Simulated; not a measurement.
Geometry optimisation, DFT PBE, scalar-relativistic, plane waves, PAW.

Input:

```yaml
crystal:
  lattice:
    - [7.40339, 0.0, 0.0]
    - [-3.701695, 6.411524, 0.0]
    - [0.0, 0.0, 7.677929]
  atoms:
    - { symbol: W, position: [0.0, 0.4728504, 0.7709701] }
    - { symbol: W, position: [0.4728504, 0.0, 0.7709701] }
    - { symbol: W, position: [0.5271496, 0.5271496, 0.7709701] }
    - { symbol: W, position: [0.0, 0.5271496, 0.2709701] }
    - { symbol: W, position: [0.5271496, 0.0, 0.2709701] }
    - { symbol: W, position: [0.4728504, 0.4728504, 0.2709701] }
    - { symbol: O, position: [0.7828497, 0.2084873, 0.7498681] }
    - { symbol: O, position: [0.4256376, 0.2171503, 0.7498681] }
    - { symbol: O, position: [0.7915127, 0.5743624, 0.7498681] }
    - { symbol: O, position: [0.2171503, 0.4256376, 0.7498681] }
    - { symbol: O, position: [0.5743624, 0.7915127, 0.7498681] }
    - { symbol: O, position: [0.2084873, 0.7828497, 0.7498681] }
    - { symbol: O, position: [0.2171503, 0.7915127, 0.2498681] }
    - { symbol: O, position: [0.5743624, 0.7828497, 0.2498681] }
    - { symbol: O, position: [0.2084873, 0.4256376, 0.2498681] }
    - { symbol: O, position: [0.7828497, 0.5743624, 0.2498681] }
    - { symbol: O, position: [0.4256376, 0.2084873, 0.2498681] }
    - { symbol: O, position: [0.7915127, 0.2171503, 0.2498681] }
    - { symbol: O, position: [0.0, 0.4969013, 0.0032947] }
    - { symbol: O, position: [0.4969013, 0.0, 0.0032947] }
    - { symbol: O, position: [0.5030987, 0.5030987, 0.0032947] }
    - { symbol: O, position: [0.0, 0.5030987, 0.5032947] }
    - { symbol: O, position: [0.5030987, 0.0, 0.5032947] }
    - { symbol: O, position: [0.4969013, 0.4969013, 0.5032947] }
    - { symbol: O, position: [0.8746483, 0.8705659, 0.9936242], spin: 1.0 }
magnetization:
  spin_polarized: true
basis:
  ecutwfc: 420.0
kpoints:
  mp_grid: { grid: [2, 2, 2] }
hamiltonian:
  xc: pbe
  pseudopotentials: { kind: paw, paw: { folder: soft_1 } }
scf:
  occupations: { method: gaussian, width: 0.05 }
  lower_state_search: "off"
relax:
  f_tol: 0.03
  max_steps: 60
  adjacent_minimum: "off"
```

Command:

```bash
$ dft run input.yaml --threads 4 --pin off --max-ram 10240MiB --backend cpu --events-out ev --progress --plain --runs-dir out
```

Q: Where does it end, and by what steps?

A: It converged. The force dipped under the threshold on the way, but the program's further checks kept it going. Limits of this set-up: coarse k mesh, a small cell, in which the defect meets its images, a typed lattice constant that wasn't relaxed here. After 11 steps the energy has fallen by 0.142 eV; O25 moved furthest, 0.57 Å.

| step | energy less start (eV) | largest force component (eV/Å) | accepted |
| --- | --- | --- | --- |
| 0 | 0.0000 | 0.353 | yes |
| 1 | -0.0663 | 0.208 | yes |
| 2 | -0.1000 | 0.083 | yes |
| 3 | -0.1134 | 0.076 | yes |
| 4 | -0.1187 | 0.089 | yes |
| 5 | -0.1236 | 0.069 | yes |
| 6 | -0.1355 | 0.033 | yes |
| 7 | -0.0821 | 0.300 | no |
| 8 | -0.1397 | 0.027 | yes |
| 9 | -0.1415 | 0.044 | yes |
| 10 | -0.1407 | 0.078 | no |
| 11 | -0.1419 | 0.022 | yes |

```xyz
25
Lattice="7.4034 0.0000 0.0000 -3.7017 6.4115 0.0000 0.0000 0.0000 7.6779" Properties=species:S:1:pos:R:3
W -1.750 3.018 5.932
W 3.473 -0.032 5.932
W 1.916 3.377 5.935
W -1.984 3.362 2.093
W 3.895 0.002 2.091
W 1.747 3.005 2.096
O 5.006 1.324 5.872
O 2.326 1.373 5.869
O 3.710 3.677 5.898
O 0.013 2.701 5.608
O 1.302 5.059 5.621
O -1.381 5.004 5.621
O -1.337 5.054 2.042
O 1.340 5.008 2.036
O -0.043 2.709 2.058
O 3.654 3.684 1.763
O 2.359 1.320 1.792
O 5.051 1.375 1.787
O -1.679 3.253 0.021
O 3.660 -0.195 0.020
O 1.665 3.290 0.020
O -2.060 3.122 3.858
O 3.707 0.168 3.857
O 2.001 3.089 3.860
O 3.679 5.952 7.672
```

Whether the end is a true minimum wasn't checked by a vibrational analysis.

The run took 7.5 min on 4 threads of Arm Neoverse V2, with other jobs on the host, peak memory 2.4 GiB.
